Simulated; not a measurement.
# ZrH2 (triplet): correlated methods under varied settings at a displaced geometry (v1), part 2 of 2

Gaussian basis; the settings change from run to run.

**4. NEVPT2(6,4)/def2-SVP**

File in.yaml:

```yaml
crystal:
  periodic: [false, false, false]
  atoms:
    - {symbol: Zr, position_ang: [-0.015433, -0.009008, 0.021640]}
    - {symbol: H, position_ang: [-0.016266, -0.025151, -1.952813]}
    - {symbol: H, position_ang: [0.031698, 0.034159, 1.931173]}
basis:
  gaussian: {orbitals: def2-SVP, fitting: {mean_field: def2-universal-jkfit}}
magnetization: {spin_polarized: false, initial_magnetization: 2}
correlation: {method: sc_nevpt2, electrons: outside_noble_gas, active_space: {window: {electrons: 6, orbitals: 4}}}
```

On the command line:

```
dft run in.yaml --threads 1 --pin off --events-out ev --progress --plain --max-ram 2393MiB
```

The log of the run:

```text
Functional definition: HF
  name "HF"
  cite "Fock, Z. Phys. 61, 126 (1930) doi:10.1007/BF01340294"
  parent pbe
  exchange = exact_x
  correlation = 0
291 factors; integrals over basis functions are off by at most 3.6e-1 eV
mean field evaluation 1: about -1292.1829 eV, gradient 1.3e1 eV
mean field evaluation 2: about -1293.5434 eV, gradient 6.1e0 eV
mean field evaluation 4: about -1293.7245 eV, gradient 7.9e-1 eV
mean field evaluation 8: about -1293.8059 eV, gradient 9.6e-1 eV
mean field evaluation 16: about -1294.6922 eV, gradient 1.8e-6 eV
mean field evaluation 32: about -1293.8944 eV, gradient 1.4e0 eV
mean field evaluation 64: about -1294.6199 eV, gradient 1.6e0 eV
mean field evaluation 96: about -1294.0630 eV, gradient 1.4e0 eV
mean field evaluation 128: about -1294.0109 eV, gradient 6.7e-1 eV
mean field -1294.69224805 eV, -47.5790625419 hartree, gradient 1.8e-6 eV, S^2 2.000000; 15 other end points of the search recorded, 0 dependent functions left out
reference -1294.69224805 eV, -47.5790625419 hartree; 8, 6 occupied and 33, 35 virtual orbitals, 291 factors
state -1294.69224805 eV, -47.5790625419 hartree
state -1294.69224805 eV, -47.5790625419 hartree; corrected -1296.00942392 eV, -47.6274678622 hartree
Total energy: -1296.00942392 eV, -47.6274678622 hartree
```

Wall time 1.5 s (1 thread of Arm Neoverse V1, shared host).

From the report: 6 determinants; active occupations 2.00, 2.00, 1.00, 1.00.

**5. CCSD(T) on ROHF/def2-SVP**

File in.yaml:

```yaml
crystal:
  periodic: [false, false, false]
  atoms:
    - {symbol: Zr, position_ang: [-0.015433, -0.009008, 0.021640]}
    - {symbol: H, position_ang: [-0.016266, -0.025151, -1.952813]}
    - {symbol: H, position_ang: [0.031698, 0.034159, 1.931173]}
basis:
  gaussian: {orbitals: def2-SVP}
magnetization: {spin_polarized: false, initial_magnetization: 2}
correlation: {method: ccsd_t, electrons: all}
scf: {lower_state_search: off}
```

Launched as before.

The log of the run:

```text
Functional definition: HF
  name "HF"
  cite "Fock, Z. Phys. 61, 126 (1930) doi:10.1007/BF01340294"
  parent pbe
  exchange = exact_x
  correlation = 0
these checks for a lower state are left out or cut short: stability, starts, cluster_reference, orbital_swaps, neighbouring_geometries, increment
436 factors; integrals over basis functions are off by at most 1.4e-3 eV
mean field evaluation 1: about -1292.1774 eV, gradient 1.3e1 eV
mean field evaluation 2: about -1292.1827 eV, gradient 1.3e1 eV
mean field evaluation 4: about -1293.6803 eV, gradient 1.3e0 eV
mean field evaluation 8: about -1293.8220 eV, gradient 6.7e-1 eV
mean field evaluation 16: about -1294.0155 eV, gradient 5.9e-1 eV
mean field evaluation 32: about -1294.6920 eV, gradient 2.9e-6 eV
mean field -1294.69199208 eV, -47.5790531352 hartree, gradient 2.9e-6 eV, S^2 2.000000; 0 other end points of the search recorded, 0 dependent functions left out
reference -1294.69199208 eV, -47.5790531352 hartree; 8, 6 occupied and 33, 35 virtual orbitals, 436 factors
second order -5.06354360 eV of doubles, -0.07128615 eV of singles
cycle   1  -5.51759736 eV  change   -3.8e-1 eV  update   5.6e-2
cycle   2  -5.68883185 eV  change   -1.7e-1 eV  update   2.0e-2
cycle   3  -5.70222985 eV  change   -1.3e-2 eV  update   7.3e-3
cycle   4  -5.70003250 eV  change    2.2e-3 eV  update   3.3e-3
cycle   5  -5.70000795 eV  change    2.5e-5 eV  update   1.2e-3
cycle   6  -5.70046306 eV  change   -4.6e-4 eV  update   5.4e-4
cycle   7  -5.70057429 eV  change   -1.1e-4 eV  update   1.7e-4
cycle   8  -5.70060216 eV  change   -2.8e-5 eV  update   8.2e-5
cycle   9  -5.70059397 eV  change    8.2e-6 eV  update   4.7e-5
cycle  10  -5.70058901 eV  change    5.0e-6 eV  update   2.2e-5
cycle  11  -5.70058740 eV  change    1.6e-6 eV  update   1.2e-5
perturbative correction -0.12135824 eV, -0.0044598329 hartree
Total energy: -1300.51393771 eV, -47.7930056910 hartree
Checks for a lower state left out: stability, starts, cluster_reference, orbital_swaps, neighbouring_geometries, increment
```

Wall time 1.3 s (1 thread of Arm Neoverse V1, shared host).

From the report: correlation -5.8219 eV; T1 0.014; largest double amplitude 0.04.

**6. CISD/def2-TZVP**

Edit in.yaml of step 5 so:

```diff
@@ -7,5 +7,4 @@
 basis:
-  gaussian: {orbitals: def2-SVP}
+  gaussian: {orbitals: def2-TZVP}
 magnetization: {spin_polarized: false, initial_magnetization: 2}
-correlation: {method: ccsd_t, electrons: all}
-scf: {lower_state_search: off}
+correlation: {active_space: {ras: {orbitals: [2, 2, 44], electrons: 6, max_holes: 2, max_particles: 2}, fixed_orbitals: true}}
```

Same command.

The log of the run:

```text
Functional definition: HF
  name "HF"
  cite "Fock, Z. Phys. 61, 126 (1930) doi:10.1007/BF01340294"
  parent pbe
  exchange = exact_x
  correlation = 0
466 factors; integrals over basis functions are off by at most 1.3e-3 eV
mean field evaluation 1: about -1292.4958 eV, gradient 1.4e1 eV
mean field evaluation 2: about -1292.5030 eV, gradient 1.4e1 eV
mean field evaluation 4: about -1294.0445 eV, gradient 1.5e0 eV
mean field evaluation 8: about -1294.3189 eV, gradient 1.0e0 eV
mean field evaluation 16: about -1294.4338 eV, gradient 1.3e0 eV
mean field evaluation 32: about -1295.0435 eV, gradient 4.3e-4 eV
mean field evaluation 64: about -1295.0433 eV, gradient 8.0e-2 eV
mean field evaluation 96: about -1295.0435 eV, gradient 5.4e-3 eV
mean field evaluation 128: about -1294.3965 eV, gradient 1.8e-1 eV
mean field evaluation 160: about -1294.1997 eV, gradient 9.8e-1 eV
mean field evaluation 192: about -1294.3797 eV, gradient 8.8e-1 eV
mean field evaluation 224: about -1294.4419 eV, gradient 6.6e-1 eV
mean field -1295.04347750 eV, -47.5919699861 hartree, gradient 3.4e-6 eV, S^2 2.000000; 15 other end points of the search recorded, 0 dependent functions left out
reference -1295.04347750 eV, -47.5919699861 hartree; 8, 6 occupied and 44, 46 virtual orbitals, 466 factors
state -1297.18719473 eV, -47.6707501411 hartree
Total energy: -1297.18719473 eV, -47.6707501411 hartree
```

It took 3.1 s on 1 thread of Arm Neoverse V1, shared host.

From the report: 39,220 determinants.

**7. HF (ROHF)/def2-mTZVP**

File in.yaml:

```yaml
crystal:
  periodic: [false, false, false]
  atoms:
    - {symbol: Zr, position_ang: [-0.015433, -0.009008, 0.021640]}
    - {symbol: H, position_ang: [-0.016266, -0.025151, -1.952813]}
    - {symbol: H, position_ang: [0.031698, 0.034159, 1.931173]}
basis:
  gaussian: {orbitals: def2-mTZVP}
magnetization: {spin_polarized: false, initial_magnetization: 2}
hamiltonian: {xc: hf}
accuracy: high
output: {forces: true, orbitals: {seedname: orbitals}}
```

Launched as before.

The log of the run:

```text
Functional definition: HF
  name "HF"
  cite "Fock, Z. Phys. 61, 126 (1930) doi:10.1007/BF01340294"
  parent pbe
  exchange = exact_x
  correlation = 0
834 factors; integrals over basis functions are off by at most 3.4e-9 eV
mean field evaluation 1: about -1292.3458 eV, gradient 1.2e1 eV
mean field evaluation 2: about -1292.3537 eV, gradient 1.2e1 eV
mean field evaluation 4: about -1293.8444 eV, gradient 1.7e0 eV
mean field evaluation 8: about -1294.1401 eV, gradient 1.3e0 eV
mean field evaluation 16: about -1294.8015 eV, gradient 2.8e-1 eV
mean field evaluation 32: about -1294.8128 eV, gradient 4.7e-2 eV
mean field evaluation 64: about -1294.7697 eV, gradient 3.7e-1 eV
mean field evaluation 96: about -1294.4341 eV, gradient 2.2e0 eV
mean field evaluation 128: about -1294.1769 eV, gradient 1.1e0 eV
mean field evaluation 160: about -1294.8055 eV, gradient 3.5e-7 eV
mean field evaluation 192: about -1294.0341 eV, gradient 2.4e-1 eV
mean field evaluation 224: about -1294.8055 eV, gradient 3.2e-5 eV
mean field evaluation 256: about -1294.0198 eV, gradient 4.2e-1 eV
mean field evaluation 288: about -1294.1605 eV, gradient 1.7e0 eV
mean field -1294.80549532 eV, -47.5832243022 hartree, gradient 2.0e-8 eV, S^2 2.000000; 3 other end points of the search recorded, 0 dependent functions left out
the calculation of the forces begins
reference -1294.80549532 eV, -47.5832243022 hartree; 8, 6 occupied and 31, 33 virtual orbitals, 834 factors
Total energy: -1294.80549532 eV, -47.5832243022 hartree
Atom 0 at    -0.015433    -0.009008     0.021640 Å, force    -0.056757    -0.038052    -0.541632 eV/Å
Atom 1 at    -0.016266    -0.025151    -1.952813 Å, force     0.018232     0.008855    -0.251001 eV/Å
Atom 2 at     0.031698     0.034159     1.931173 Å, force     0.038525     0.029197     0.792633 eV/Å
Dipole moment:    -0.018055    -0.010344     0.049917 e Å
```

Wall time 1.7 s (1 thread of Arm Neoverse V1, shared host).

**8. CISD/def2-TZVPP**

Edit in.yaml of step 7 so:

```diff
@@ -7,6 +7,4 @@
 basis:
-  gaussian: {orbitals: def2-mTZVP}
+  gaussian: {orbitals: def2-TZVPP}
 magnetization: {spin_polarized: false, initial_magnetization: 2}
-hamiltonian: {xc: hf}
-accuracy: high
-output: {forces: true, orbitals: {seedname: orbitals}}
+correlation: {active_space: {ras: {orbitals: [6, 2, 76], electrons: 14, max_holes: 2, max_particles: 2}, fixed_orbitals: true}}
```

The command is unchanged.

The log of the run:

```text
Functional definition: HF
  name "HF"
  cite "Fock, Z. Phys. 61, 126 (1930) doi:10.1007/BF01340294"
  parent pbe
  exchange = exact_x
  correlation = 0
519 factors; integrals over basis functions are off by at most 1.2e-3 eV
mean field evaluation 1: about -1292.4961 eV, gradient 1.4e1 eV
mean field evaluation 2: about -1292.5014 eV, gradient 1.4e1 eV
mean field evaluation 4: about -1294.1013 eV, gradient 1.4e0 eV
mean field evaluation 8: about -1294.2144 eV, gradient 7.2e-1 eV
mean field evaluation 16: about -1294.4338 eV, gradient 9.4e-1 eV
mean field evaluation 32: about -1295.1327 eV, gradient 1.6e-2 eV
mean field evaluation 64: about -1294.4401 eV, gradient 2.1e-1 eV
mean field evaluation 96: about -1295.0054 eV, gradient 3.3e0 eV
mean field evaluation 128: about -1295.0195 eV, gradient 1.5e0 eV
mean field evaluation 160: about -1294.4401 eV, gradient 2.1e-1 eV
mean field evaluation 192: about -1294.2467 eV, gradient 9.8e-1 eV
mean field evaluation 224: about -1294.1850 eV, gradient 7.2e-1 eV
mean field evaluation 256: about -1294.4416 eV, gradient 5.8e-4 eV
mean field evaluation 288: about -1295.0059 eV, gradient 5.2e0 eV
mean field -1295.10542410 eV, -47.5942464817 hartree, gradient 1.6e-6 eV, S^2 2.000000; 15 other end points of the search recorded, 0 dependent functions left out
reference -1295.10542410 eV, -47.5942464817 hartree; 8, 6 occupied and 76, 78 virtual orbitals, 519 factors
state -1303.03702897 eV, -47.8857275845 hartree
Total energy: -1303.03702897 eV, -47.8857275845 hartree
```

Run time: 80 s. Hardware: 1 thread of Arm Neoverse V1, shared host; peak memory 0.61 GiB.

From the report: 899,408 determinants.

**9. The runs in one table**

| level | correlated | functions | energy (eV) | time |
| --- | --- | --- | --- | --- |
| MP2 on ROHF/def2-SVP | all | 41 | -1299.8268 | 2.3 s |
| CCSD on ROHF/def2-SVP | outside noble gas | 41 | -1296.7796 | 8 s |
| NEVPT2(6,4)/def2-SVP | outside noble gas | 41 | -1296.0094 | 1.5 s |
| CCSD(T) on ROHF/def2-SVP | all | 41 | -1300.5139 | 1.3 s |
| CISD/def2-TZVP | outside noble gas | 52 | -1297.1872 | 3.1 s |
| HF (ROHF)/def2-mTZVP |  | 39 | -1294.8055 | 1.7 s |
| CISD/def2-TZVPP | all | 84 | -1303.0370 | 80 s |

**10. Summary of results**

The summary covers parts 1 to 2.

| quantity | value |
| --- | --- |
| runs | 7 |
| quickest | CCSD(T) on ROHF/def2-SVP, 1.3 s |
| slowest | CISD/def2-TZVPP, 80 s |

In words: Total energies in different bases, with other cores or another treatment of relativity can't be set against each other. CISD/def2-TZVPP took 60 times as long as CCSD(T) on ROHF/def2-SVP; the jobs differ in more than the method.
